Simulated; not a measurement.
# TiRh: what a guessed cell relaxes into

The task: take a trial cell of TiRh to zero force and stress, then test the end with a random kick.

Method: DFT PBE, scalar-relativistic, plane waves, PAW.

## 1. The starting structure

Symmetry: Pm-3m, No. 221, cubic system. Conventional cell: a = 3.115 Å, b = 3.115 Å, c = 3.115 Å, α = 90.00°, β = 90.00°, γ = 90.00°. Around Ti (site symmetry m-3m) lie 8 Rh at 2.70 Å. Rh (site symmetry m-3m) has 8 Ti at 2.70 Å in its first shell of neighbours.

As a file:

```cif
data_structure
_symmetry_space_group_name_H-M 'Pm-3m'
_symmetry_Int_Tables_number 221
_cell_length_a 3.1152
_cell_length_b 3.1152
_cell_length_c 3.1152
_cell_angle_alpha 90.000
_cell_angle_beta 90.000
_cell_angle_gamma 90.000
_cell_volume 30.23
loop_
_atom_site_label
_atom_site_type_symbol
_atom_site_symmetry_multiplicity
_atom_site_Wyckoff_symbol
_atom_site_fract_x
_atom_site_fract_y
_atom_site_fract_z
_atom_site_occupancy
Ti1 Ti 1 b 0.50000 0.50000 0.50000 1
Rh1 Rh 1 a 0.00000 0.00000 0.00000 1
```

The start is a polymorph listed in a database, not an invented cell.

## 2. Probe: one point on a coarse mesh

Contents of input.yaml:

```yaml
crystal:
  lattice:
    - [3.11520195, 0.0, 0.0]
    - [0.0, 3.11520195, 0.0]
    - [0.0, 0.0, 3.11520195]
  atoms:
    - { symbol: Ti, position: [0.5, 0.5, 0.5] }
    - { symbol: Rh, position: [0.0, 0.0, 0.0] }
basis:
  ecutwfc: 420
kpoints:
  mp_grid: { grid: [6, 6, 6] }
hamiltonian:
  xc: pbe
scf:
  occupations: { method: gaussian, width: 0.1 }
  lower_state_search: "off"
output:
  forces: true
  stress: true
  eigenvalues: true
```

Command:

```sh
dft run input.yaml --threads 1 --pin off --max-ram 2560MiB --backend cpu --events-out ev --progress --plain --runs-dir out
```

Standard output, cut to the lines that bear on the results:

```text
Warning: RAYON_NUM_THREADS=1 ignored (pool sized by the plan → 1); use --threads N
[...]
Pseudopotentials: kind: paw
Pseudopotential: Ti, paw, valence charge 12, recommended cutoff 420 eV (normal), Ti.paw
Pseudopotential: Rh, paw, valence charge 17, recommended cutoff 420 eV (normal), Rh.paw
Functional definition: PBE
[...]
Crystal: 2 atoms, lattice volume = 30.231 Å³
Basis set: ecut = 420 eV, 619 PW (Γ), exchange–correlation on 48×48×48 points (8 copies of the dense FFT grid, shifted against one another)
Bands: 19, of which v1, the nominal top of the filled ones, is band 15 counted from 1 (14 counted from 0)
Symmetry: 48 space group operations
Space group: Pm-3m (ITA 221), of the structure as read, at distance tolerance 3.1e-5 Å
[...]
SCF converged after 6 iterations
Free energy (F): -8904.004754 eV
[...]
E sigma→0 (E₀):  -8903.997543 eV
Entropy (-TS):   -0.014423 eV (-7.211 meV/atom)
Fermi energy:    18.252318 eV
[...]
--- Forces (eV/Å), atoms counted from 1 ---
  atom   1  Ti     0.00000000    -0.00000000     0.00000000
  atom   2  Rh    -0.00000000     0.00000000     0.00000000
[...]
--- Stress (GPa, compression-positive) ---
       -0.640971       0.000000       0.000000
        0.000000      -0.640971       0.000000
        0.000000       0.000000      -0.640971
  P = ⅓ Tr σ = -0.6410 GPa (-6.410 kbar)
--- Band table (eV; the first three rows and the last of 20) ---
  k-point 0: bands = ["-60.5416", "-39.2960", "-28.4074", "-28.4074", "-28.4074", "-15.4368", "-15.4368", "-15.4368", "10.8657", "13.2064", "13.2064", "15.9994", "15.9994", "15.9994", "19.0782", "19.0782", "20.7094", "20.7094", "20.7094"]
[...]
```

Wall time 1 s (1 thread of Arm Neoverse V1, shared host); peak memory 0.26 GiB.

From the probe: pressure -0.6 GPa, largest force 0.00 eV/Å, gap on this mesh none (metal). The relaxation goes to the converged mesh at once.

## 3. Spin check on a coarse mesh

Edit input.yaml of step 2 so:

```diff
@@ -6,4 +6,4 @@
   atoms:
-    - { symbol: Ti, position: [0.5, 0.5, 0.5] }
-    - { symbol: Rh, position: [0.0, 0.0, 0.0] }
+    - { symbol: Ti, position: [0.5, 0.5, 0.5], spin: 1.0 }
+    - { symbol: Rh, position: [0.0, 0.0, 0.0], spin: 1.0 }
 basis:
@@ -21 +21,4 @@
   eigenvalues: true
+  populations: true
+magnetization:
+  spin_polarized: true
```

Command:

```sh
dft run input.yaml --threads 1 --pin off --max-ram 2560MiB --backend cpu --events-out ev --progress --plain --runs-dir out
```

Standard output, cut to the lines that bear on the results:

```text
[...]
SCF converged after 20 iterations
Magnetization: 0.0000 μB (14.5000 up, 14.5000 down)
Absolute magnetization: 0.0000 μB (∫|ρ↑−ρ↓|, with the PAW one-centre terms)
Spin contamination: 0.0000 ħ² per cell (⟨S²⟩ above its minimum at these occupations)
Per-site moments (μB) at R_I (Å): [(1.5297256243280867e-6, 1.1128606609802636), (2.6743793451505134e-7, 1.1128606609802636)]
Free energy (F): -8904.004754 eV
[...]
--- Stress (GPa, compression-positive) ---
       -0.641132       0.000000       0.000000
        0.000000      -0.641132       0.000000
        0.000000       0.000000      -0.641132
  P = ⅓ Tr σ = -0.6411 GPa (-6.411 kbar)
--- Band table (eV; the first three rows and the last of 40) ---
[... band rows left out ...]
[...]
--- Löwdin populations: 2 sites ---
  site symbol       q [e]    m [muB]
     0     Ti     11.6253     0.0000
     1     Rh     17.1245     0.0000
  spilling = 0.008629 (of n_electrons = 29.000000)
```

Wall time 4.2 s (1 thread of Arm Neoverse V1, shared host); peak memory 0.27 GiB.

By site:

| atom | Löwdin electrons |
| --- | --- |
| Ti1 | 11.63 |
| Rh2 | 17.12 |

The Löwdin counts miss 0.25 of the 29 electrons, which the atomic orbitals do not span, so they are no charges.

The same cell is solved with trial moments on Rh and Ti. The largest site moment that stays is 0.00 μB and the cell's total 0.00 μB. The workflow keeps spin only above 0.25 μB on a site, so the next run goes without spin.

## 4. Full relaxation

Contents of input.yaml:

```yaml
crystal:
  lattice:
    - [3.11520195, 0.0, 0.0]
    - [0.0, 3.11520195, 0.0]
    - [0.0, 0.0, 3.11520195]
  atoms:
    - { symbol: Ti, position: [0.5, 0.5, 0.5] }
    - { symbol: Rh, position: [0.0, 0.0, 0.0] }
basis:
  ecutwfc: 420
kpoints:
  mp_grid: { grid: [18, 18, 18] }
hamiltonian:
  xc: pbe
scf:
  occupations: { method: gaussian, width: 0.1 }
output:
  forces: true
  stress: true
  eigenvalues: true
  write_density: true
  write_potential: true
  elf: true
  volumetric_format: npy
relax:
  adjacent_minimum: "off"
  f_tol: 0.01
  max_steps: 80
  cell: { stress_tol: 0.05 }
```

Command:

```sh
dft run input.yaml --threads 1 --pin off --max-ram 2560MiB --backend cpu --events-out ev --progress --plain --runs-dir out
```

Standard output, cut to the lines that bear on the results:

```text
Warning: RAYON_NUM_THREADS=1 ignored (pool sized by the plan → 1); use --threads N
[...]
[... 4 set-up lines as earlier in the session ...]
[...]
Crystal: 2 atoms, lattice volume = 30.231 Å³
[...]
  cell:  # Å, volume = 30.0747 Å³
    - [3.1098080240803876, -6.419766481290786e-35, -8.024708101613481e-35]
    - [-1.2839532962581572e-34, 3.1098080240803876, -4.814824860968089e-35]
    - [-8.024708101613481e-35, -4.814824860968089e-35, 3.1098080240803876]
  atoms:
    - { symbol: Ti, position: [0.49999999999999994, 0.49999999999999994, 0.49999999999999994] }
    - { symbol: Rh, position: [3.091179922360529e-35, -1.0303933074532535e-35, -5.151966537266377e-36] }
```

It took 35 s on 1 thread of Arm Neoverse V1, shared host; peak memory 0.4 GiB.

The steps of the relaxation:

| step | E - E(step 1) (eV/cell) | largest force component (eV/Å) | pressure (GPa) | volume (Å³) |
| --- | --- | --- | --- | --- |
| 1 | 0.0000 | 0.0000 | -0.97 | 30.23 |
| 2 | -0.0002 | 0.0000 | 0.86 | 29.94 |
| 3 | -0.0005 | 0.0000 | -0.01 | 30.07 |
| 4 | -0.0005 | 0.0000 | -0.01 | 30.07 |

Step 1 is the start. Step 4 repeats the geometry before it on a plane-wave basis chosen anew for that cell, so its energy need not be comparable with the rows above.

|  | before | after | change |
| --- | --- | --- | --- |
| a (Å) | 3.115 | 3.110 | -0.2 % |
| b (Å) | 3.115 | 3.110 | -0.2 % |
| c (Å) | 3.115 | 3.110 | -0.2 % |
| volume (Å³/atom) | 15.12 | 15.04 | -0.5 % |
| shortest distance (Å) | 2.698 | 2.693 | -0.2 % |
| space group (0.01 Å) | Pm-3m | Pm-3m | same |

Forces and stress were held to the start's 48 operations: a distortion of lower symmetry was not tested.

Density in a lattice plane of the grid's cell (edges 3.11 and 3.11 Å, at 0.500 of the third edge), which holds Ti.

Values in e/Å³, 12 rows by 12 columns:
```
 0.24  0.24  0.22  0.21  0.20  0.19  0.18  0.19  0.20  0.21  0.22  0.24
 0.22  0.22  0.22  0.22  0.24  0.29  0.31  0.29  0.24  0.22  0.22  0.22
 0.21  0.21  0.22  0.28  0.49  0.89  1.17  0.89  0.49  0.28  0.22  0.21
 0.19  0.20  0.24  0.49  1.78  3.84  4.98  3.84  1.78  0.49  0.24  0.20
 0.17  0.19  0.29  0.89  3.84  7.46  8.96  7.46  3.84  0.89  0.29  0.19
 0.17  0.18  0.31  1.17  4.98  8.96 10.18  8.96  4.98  1.17  0.31  0.18
 0.17  0.19  0.29  0.89  3.84  7.46  8.96  7.46  3.84  0.89  0.29  0.19
 0.19  0.20  0.24  0.49  1.78  3.84  4.98  3.84  1.78  0.49  0.24  0.20
 0.21  0.21  0.22  0.28  0.49  0.89  1.17  0.89  0.49  0.28  0.22  0.21
 0.22  0.22  0.22  0.22  0.24  0.29  0.31  0.29  0.24  0.22  0.22  0.22
 0.24  0.24  0.22  0.21  0.20  0.19  0.18  0.19  0.20  0.21  0.22  0.24
 0.25  0.24  0.22  0.21  0.19  0.17  0.17  0.17  0.19  0.21  0.22  0.24
```
Columns run along the first of these edges and rows up along the second, over one cell in 12 and 12 even steps from the bottom left corner. Atoms in the plane (fractional): Ti at (0.50, 0.50).

ELF in the same plane.

Ten even steps from '0' (0.00) to '9' (0.62):
```
555566655433333455666555
555555543322222334555555
665554432211111223445556
665543222222222222234556
665432123456665432123456
654322246889998864222345
554222368999899986322245
543212489976567998421234
432113689852025898631123
432113699730003799631123
432113689852025898631123
543212489976567998421234
554222368999899986322245
654322246889998864222345
665432123456665432123456
665543222222222222234556
665554432211111223445556
555555543322222334555555
555566655433333455666555
555566665544444556666555
```
Columns run along the first of these edges and rows up along the second, over one cell in 24 and 20 even steps from the bottom left corner. Atoms in the plane (fractional): Ti at (0.50, 0.50).

Both are smooth fields of the valence electrons: close to the nuclei they are not physical.

## 5. Changing settings: xc revpbe, dispersion d4, ecutwfc left out

Contents of input.yaml:

```yaml
crystal:
  lattice:
    - [3.1098080241, 0.0, 0.0]
    - [0.0, 3.1098080241, 0.0]
    - [0.0, 0.0, 3.1098080241]
  atoms:
    - { symbol: Ti, position: [0.5, 0.5, 0.5] }
    - { symbol: Rh, position: [0.0, 0.0, 0.0] }
kpoints:
  mp_grid: { grid: [18, 18, 18] }
hamiltonian:
  xc: revpbe
  dispersion: d4
scf:
  occupations: { method: gaussian, width: 0.1 }
output:
  forces: true
  eigenvalues: true
  stress: true
```

Command:

```sh
dft run input.yaml --threads 1 --pin off --max-ram 2560MiB --backend cpu --events-out ev --progress --plain --runs-dir out
```

Standard output, cut to the lines that bear on the results:

```text
Warning: RAYON_NUM_THREADS=1 ignored (pool sized by the plan → 1); use --threads N
[...]
[... 3 set-up lines as earlier in the session ...]
Functional definition: revPBE
[...]
Crystal: 2 atoms, lattice volume = 30.075 Å³
[...]
--- Stress (GPa, compression-positive) ---
       -5.417043       0.000000       0.000000
        0.000000      -5.417043       0.000000
        0.000000       0.000000      -5.417043
  P = ⅓ Tr σ = -5.4170 GPa (-54.170 kbar)
--- Band table (eV; the first three rows and the last of 220) ---
  k-point 0: bands = ["-60.3551", "-39.1493", "-28.2239", "-28.2239", "-28.2239", "-15.2430", "-15.2430", "-15.2430", "11.0403", "13.3675", "13.3675", "16.1857", "16.1857", "16.1857", "19.3072", "19.3072", "20.9556", "20.9556", "20.9556"]
[...]
```

Run time: 6.5 s. Hardware: 1 thread of Arm Neoverse V1, shared host; peak memory 0.38 GiB.

| run | ending | energy change | pressure (GPa) | gap (eV) | force (eV/Å) | cycles | time |
| --- | --- | --- | --- | --- | --- | --- | --- |
| step 4 | converged | - | 0.0 | 0.00 | 0.00 | - | 35 s |
| variant | converged | not comparable | -5.4 | 0.00 | 0.00 | 6 | 6.5 s |

After a change of functional the difference of the totals has no physical meaning; the pressure goes from 0.0 to -5.4 GPa. The dispersion term changed too.

## 6. Reference for the kick test

Contents of input.yaml:

```yaml
crystal:
  lattice:
    - [3.1098080241, 0.0, 0.0]
    - [0.0, 3.1098080241, 0.0]
    - [0.0, 0.0, 6.2196160482]
  atoms:
    - { symbol: Ti, position: [0.5, 0.5, 0.25] }
    - { symbol: Ti, position: [0.5, 0.5, 0.75] }
    - { symbol: Rh, position: [0.0, 1.0, 0.5] }
    - { symbol: Rh, position: [0.0, 0.0, 0.0] }
basis:
  ecutwfc: 420
kpoints:
  mp_grid: { grid: [8, 8, 4] }
hamiltonian:
  xc: pbe
scf:
  occupations: { method: gaussian, width: 0.2 }
  lower_state_search: "off"
output:
  forces: true
  stress: true
  eigenvalues: true
```

Command:

```sh
dft run input.yaml --threads 1 --pin off --max-ram 2560MiB --backend cpu --events-out ev --progress --plain --runs-dir out
```

Standard output, cut to the lines that bear on the results:

```text
Warning: RAYON_NUM_THREADS=1 ignored (pool sized by the plan → 1); use --threads N
[...]
[... 4 set-up lines as earlier in the session ...]
[...]
Crystal: 4 atoms, lattice volume = 60.149 Å³
[...]
--- Forces (eV/Å), atoms counted from 1 ---
  atom   1  Ti     0.00000000     0.00000000     0.00000000
  atom   2  Ti     0.00000000     0.00000000     0.00000000
  atom   3  Rh    -0.00000000    -0.00000000     0.00000000
  atom   4  Rh     0.00000000     0.00000000     0.00000000
[...]
--- Stress (GPa, compression-positive) ---
        0.136782       0.000000       0.000000
       -0.000000       0.136782       0.000000
        0.000000       0.000000       0.136766
  P = ⅓ Tr σ = 0.1368 GPa (1.368 kbar)
--- Band table (eV; the first three rows and the last of 45) ---
[...]
```

Wall time 5.8 s (1 thread of Arm Neoverse V1, shared host); peak memory 0.34 GiB.

The cell holds 4 atoms, 2 times the relaxed one.

(Part 1 of 3 ends here.)
